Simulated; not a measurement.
# BrH3SSi: one structure at several levels

How do the functionals fare away from a minimum? The structure is a structure displaced at random from a GFN2-xTB minimum.

Method: single points in def2-TZVPP; program: unnamed code, Gaussian basis.

Correlated methods freeze the cores. Filled d shells of the heavier atoms are correlated. B3LYP uses VWN-RPA correlation.

## (1) The starting structure

6 atoms, charge 0, spin multiplicity 1.

Atoms are counted from 1 here; the program's logs count them from 0.

Bond lengths: S1–Si2 2.189 Å, S1–H4 1.488 Å, Si2–Br3 2.212 Å, Si2–H5 1.299 Å, Si2–H6 1.381 Å. Angles: Si2–S1–H4 90.2°, S1–Si2–Br3 111.6°, S1–Si2–H5 117.1°, S1–Si2–H6 103.0°, Br3–Si2–H5 105.4°, Br3–Si2–H6 101.9°, H5–Si2–H6 117.0°.

Geometry (Å):

```
S    -0.98800   -1.38010   -0.17810
Si    0.55120    0.13390    0.18540
Br   -0.31590    2.16560    0.29280
H    -1.59940   -0.51670   -1.22400
H     1.51660    0.21660   -0.68050
H     0.90730   -0.09470    1.50030
```

## (2) CCSD(T)/def2-TZVPP

The input, run/in.yaml:

```yaml
crystal:
  periodic: [false, false, false]
  atoms:
    - {symbol: S, position_ang: [-0.988000, -1.380100, -0.178100]}
    - {symbol: Si, position_ang: [0.551200, 0.133900, 0.185400]}
    - {symbol: Br, position_ang: [-0.315900, 2.165600, 0.292800]}
    - {symbol: H, position_ang: [-1.599400, -0.516700, -1.224000]}
    - {symbol: H, position_ang: [1.516600, 0.216600, -0.680500]}
    - {symbol: H, position_ang: [0.907300, -0.094700, 1.500300]}
basis:
  gaussian: {orbitals: def2-TZVPP}
correlation: {method: ccsd_t}
output: {forces: true}
```

The command line of these runs was not kept.

Output, cut to the lines that bear on the results:

```text
Functional definition: HF
  name "HF"
  cite "Fock, Z. Phys. 61, 126 (1930) doi:10.1007/BF01340294"
  parent pbe
[...]
1034 factors; integrals over basis functions are off by at most 1.3e-3 eV
[...]
mean field -88728.13874069 eV, -3260.6989566277 hartree, gradient 3.5e-6 eV, S^2 0.000000; 0 other end points of the search recorded, 0 dependent functions left out
19 core orbitals not correlated: weight in the atoms' cores, before any rotation towards them, 1.000 or more for the frozen orbitals, at most 0.000 for the correlated occupied ones
reference -88728.13874069 eV, -3260.6989566277 hartree; 15, 15 occupied and 140, 140 virtual orbitals, 1034 factors
second order -15.74203987 eV of doubles, -0.00000000 eV of singles
cycle   1  -16.31186275 eV  change   -5.7e-1 eV  update   8.2e-2
[...]
cycle  10  -16.77351344 eV  change    8.5e-6 eV  update   5.7e-6
perturbative correction -0.65250389 eV, -0.0239790757 hartree
[...]
working
working
Total energy: -88745.56475802 eV, -3261.3393509528 hartree
Atom 0 at    -0.988000    -1.380100    -0.178100 Å, force    -0.488557     2.179016    -1.929237 eV/Å
Atom 1 at     0.551200     0.133900     0.185400 Å, force    -4.866727    -0.294441     1.690201 eV/Å
Atom 2 at    -0.315900     2.165600     0.292800 Å, force    -0.194710     0.289524    -0.175380 eV/Å
Atom 3 at    -1.599400    -0.516700    -1.224000 Å, force     1.050397    -1.630435     1.777456 eV/Å
Atom 4 at     1.516600     0.216600    -0.680500 Å, force     3.552124     0.049291    -3.228770 eV/Å
Atom 5 at     0.907300    -0.094700     1.500300 Å, force     0.947473    -0.592954     1.865730 eV/Å
Dipole moment:     0.180031    -0.094340    -0.126379 e Å
```

It took 2.8 min on 4 threads, shared host; peak memory 2.6 GiB.

## (3) PBE0-D4/def2-TZVPP

run/in.yaml, as its differences from that of step 2:

```diff
@@ -11,3 +11,3 @@
   gaussian: {orbitals: def2-TZVPP}
-correlation: {method: ccsd_t}
-output: {forces: true}
+hamiltonian: {xc: pbe0, dispersion: d4}
+output: {forces: true, orbitals: {seedname: orbitals}}
```

The log in run was not kept; the run's report gives a total energy of -88794.981144 eV.

It took 2.6 s on 4 threads, shared host; peak memory 0.45 GiB.

## (4) wB97M-V/def2-TZVPP

run/in.yaml, as its differences from that of step 3:

```diff
@@ -11,3 +11,3 @@
   gaussian: {orbitals: def2-TZVPP}
-hamiltonian: {xc: pbe0, dispersion: d4}
-output: {forces: true, orbitals: {seedname: orbitals}}
+hamiltonian: {xc: {name: wB97M-V}}
+output: {forces: true}
```

The log in run was not kept; the run's report gives a total energy of -88804.882179 eV.

Run time: 7 s. Hardware: 4 threads, shared host; peak memory 0.56 GiB.

## (5) r2SCAN-D4/def2-TZVPP

run/in.yaml, as its differences from that of step 4:

```diff
@@ -11,3 +11,3 @@
   gaussian: {orbitals: def2-TZVPP}
-hamiltonian: {xc: {name: wB97M-V}}
+hamiltonian: {xc: r2scan, dispersion: d4}
 output: {forces: true}
```

The log in run was not kept; the run's report gives a total energy of -88808.261708 eV.

Run time: 3.3 s. Hardware: 4 threads, shared host; peak memory 0.24 GiB.

## (6) PBE-D4/def2-TZVPP

run/in.yaml, as its differences from that of step 5:

```diff
@@ -11,3 +11,3 @@
   gaussian: {orbitals: def2-TZVPP}
-hamiltonian: {xc: r2scan, dispersion: d4}
+hamiltonian: {xc: pbe, dispersion: d4}
 output: {forces: true}
```

Output, cut to the lines that bear on the results:

```text
Functional definition: PBE
  name "PBE"
  cite "Perdew, Burke & Ernzerhof, Phys. Rev. Lett. 77, 3865 (1996) doi:10.1103/PhysRevLett.77.3865"
[... 1 set-up line as earlier in the session ...]
[...]
1125 factors; their error is unknown
[...]
mean field -88790.66666344 eV, -3262.9968154061 hartree, gradient 2.5e-5 eV, S^2 0.000000; 0 other end points of the search recorded, 0 dependent functions left out
[...]
reference -88790.66669981 eV, -3262.9968167425 hartree; 34, 34 occupied and 140, 140 virtual orbitals, 1125 factors
Total energy: -88790.82315435 eV, -3263.0025663406 hartree
Atom 0 at    -0.988000    -1.380100    -0.178100 Å, force    -0.488731     1.876392    -1.705868 eV/Å
Atom 1 at     0.551200     0.133900     0.185400 Å, force    -4.862292    -0.395793     1.550578 eV/Å
Atom 2 at    -0.315900     2.165600     0.292800 Å, force    -0.259066     0.491469    -0.144457 eV/Å
Atom 3 at    -1.599400    -0.516700    -1.224000 Å, force     0.929575    -1.455115     1.558845 eV/Å
Atom 4 at     1.516600     0.216600    -0.680500 Å, force     3.714786     0.105486    -3.376376 eV/Å
Atom 5 at     0.907300    -0.094700     1.500300 Å, force     0.965727    -0.622438     2.117278 eV/Å
Dipole moment:     0.154554    -0.079896    -0.123286 e Å
```

Run time: 1.5 s. Hardware: 4 threads, shared host; peak memory 0.22 GiB.

## (7) B3LYP-D4/def2-TZVPP

run/in.yaml, as its differences from that of step 6:

```diff
@@ -11,3 +11,3 @@
   gaussian: {orbitals: def2-TZVPP}
-hamiltonian: {xc: pbe, dispersion: d4}
+hamiltonian: {xc: {name: B3LYP}, dispersion: d4}
 output: {forces: true}
```

The log in run was not kept; the run's report gives a total energy of -88812.224633 eV.

Wall time 2.5 s (4 threads, shared host); peak memory 0.45 GiB.

## (8) CAM-B3LYP-D4/def2-TZVPP

run/in.yaml, as its differences from that of step 7:

```diff
@@ -11,3 +11,3 @@
   gaussian: {orbitals: def2-TZVPP}
-hamiltonian: {xc: {name: B3LYP}, dispersion: d4}
+hamiltonian: {xc: {name: CAM-B3LYP}, dispersion: d4}
 output: {forces: true}
```

Output, cut to the lines that bear on the results:

```text
Functional definition: CAM-B3LYP
  name "CAM-B3LYP"
  cite "Yanai, Tew & Handy, Chem. Phys. Lett. 393, 51 (2004) doi:10.1016/j.cplett.2004.06.011"
  cite "Iikura, Tsuneda, Yanai & Hirao, J. Chem. Phys. 115, 3540 (2001) doi:10.1063/1.1383587"
  cite "Becke, Phys. Rev. A 38, 3098 (1988) doi:10.1103/PhysRevA.38.3098"
  cite "Lee, Yang & Parr, Phys. Rev. B 37, 785 (1988) doi:10.1103/PhysRevB.37.785"
  cite "Vosko, Wilk & Nusair, Can. J. Phys. 58, 1200 (1980) doi:10.1139/p80-159"
[...]
  # Exact exchange under (alpha + beta erf(omega r))/r, Becke's under what is left of 1/r.
[...]
1177 factors; their error is unknown
232 factors; integrals over basis functions are off by at most 2.9e-5 eV
[...]
mean field -88813.89224082 eV, -3263.8503396319 hartree, gradient 5.5e-5 eV, S^2 0.000000; 0 other end points of the search recorded, 0 dependent functions left out
[...]
reference -88813.89235976 eV, -3263.8503440027 hartree; 34, 34 occupied and 140, 140 virtual orbitals, 1177 factors
Total energy: -88814.03056220 eV, -3263.8554228486 hartree
Atom 0 at    -0.988000    -1.380100    -0.178100 Å, force    -0.432348     2.353683    -1.988247 eV/Å
Atom 1 at     0.551200     0.133900     0.185400 Å, force    -4.804907    -0.403782     1.717214 eV/Å
Atom 2 at    -0.315900     2.165600     0.292800 Å, force    -0.189592     0.274203    -0.174699 eV/Å
Atom 3 at    -1.599400    -0.516700    -1.224000 Å, force     1.039831    -1.711431     1.818332 eV/Å
Atom 4 at     1.516600     0.216600    -0.680500 Å, force     3.467817     0.052571    -3.176401 eV/Å
Atom 5 at     0.907300    -0.094700     1.500300 Å, force     0.919199    -0.565243     1.803802 eV/Å
Dipole moment:     0.190659    -0.095469    -0.129852 e Å
```

It took 2.8 s on 4 threads, shared host; peak memory 0.51 GiB.

## (9) Comparison

| method | RMS force component (eV/Å) | RMS error against CCSD(T) (eV/Å) | angle to CCSD(T) forces (°) | dipole (D) |
| --- | --- | --- | --- | --- |
| CCSD(T) | 1.975 | reference | reference | 1.15 |
| PBE0-D4 | 2.013 | 0.059 | 1.3 | 1.12 |
| wB97M-V | 1.955 | 0.056 | 1.5 | 1.18 |
| r2SCAN-D4 | 1.983 | 0.038 | 1.1 | 1.11 |
| PBE-D4 | 1.967 | 0.154 | 4.5 | 1.02 |
| B3LYP-D4 | 1.923 | 0.090 | 2.2 | 1.14 |
| CAM-B3LYP-D4 | 1.970 | 0.066 | 1.9 | 1.20 |

Energy less the free neutral atoms in their ground states at the same level (atoms from separate runs):

Differences are taken before rounding.

| method | rung | energy less atoms (eV) | from CCSD(T) (eV) |
| --- | --- | --- | --- |
| PBE-D4 | GGA | -16.918 | -0.487 |
| r2SCAN-D4 | meta-GGA | -17.037 | -0.605 |
| PBE0-D4 | hybrid | -16.793 | -0.362 |
| B3LYP-D4 | hybrid | -16.794 | -0.362 |
| CAM-B3LYP-D4 | range-separated hybrid | -16.774 | -0.343 |
| wB97M-V | range-separated hybrid | -17.030 | -0.599 |
| Hartree-Fock | wavefunction | -12.207 | +4.224 |
| MP2 | wavefunction | -16.580 | -0.149 |
| CCSD | wavefunction | -16.160 | +0.271 |
| CCSD(T) | wavefunction | -16.431 | 0 |

Cost and force error (times from a shared host):

| method | time | RMS force error (eV/Å) |
| --- | --- | --- |
| CCSD(T) | 2.8 min | 0 |
| PBE0-D4 | 2.6 s | 0.059 |
| wB97M-V | 7 s | 0.056 |
| r2SCAN-D4 | 3.3 s | 0.038 |
| PBE-D4 | 1.5 s | 0.154 |
| B3LYP-D4 | 2.5 s | 0.090 |
| CAM-B3LYP-D4 | 2.8 s | 0.066 |

## (10) Outcome

```
                                  quantity                                                                                                 value
energy less free atoms, CCSD(T)/def2-TZVPP                                                                                            -16.431 eV
                       RMS force component                                                                  1.923 to 2.013 eV/Å over the methods
                           RMS force error  PBE0-D4 0.059, wB97M-V 0.056, r2SCAN-D4 0.038, PBE-D4 0.154, B3LYP-D4 0.090, CAM-B3LYP-D4 0.066 eV/Å
                    HOMO and LUMO, PBE0-D4                                                                                    -7.72 and -0.81 eV
                             T1 diagnostic                                                                                                 0.009
```

In words: Against CCSD(T) the functionals' energies less atoms differ by -0.605 to -0.343 eV, PBE-D4 by -0.487 eV. A larger basis would deepen the CCSD(T) value, while the functionals are nearly converged already, so the order here is not reliable. For forces r2SCAN-D4 does best and PBE-D4 worst. Frozen-core CCSD(T) forces in triple zeta carry basis errors of their own, and this is one geometry, so small gaps rank nothing.
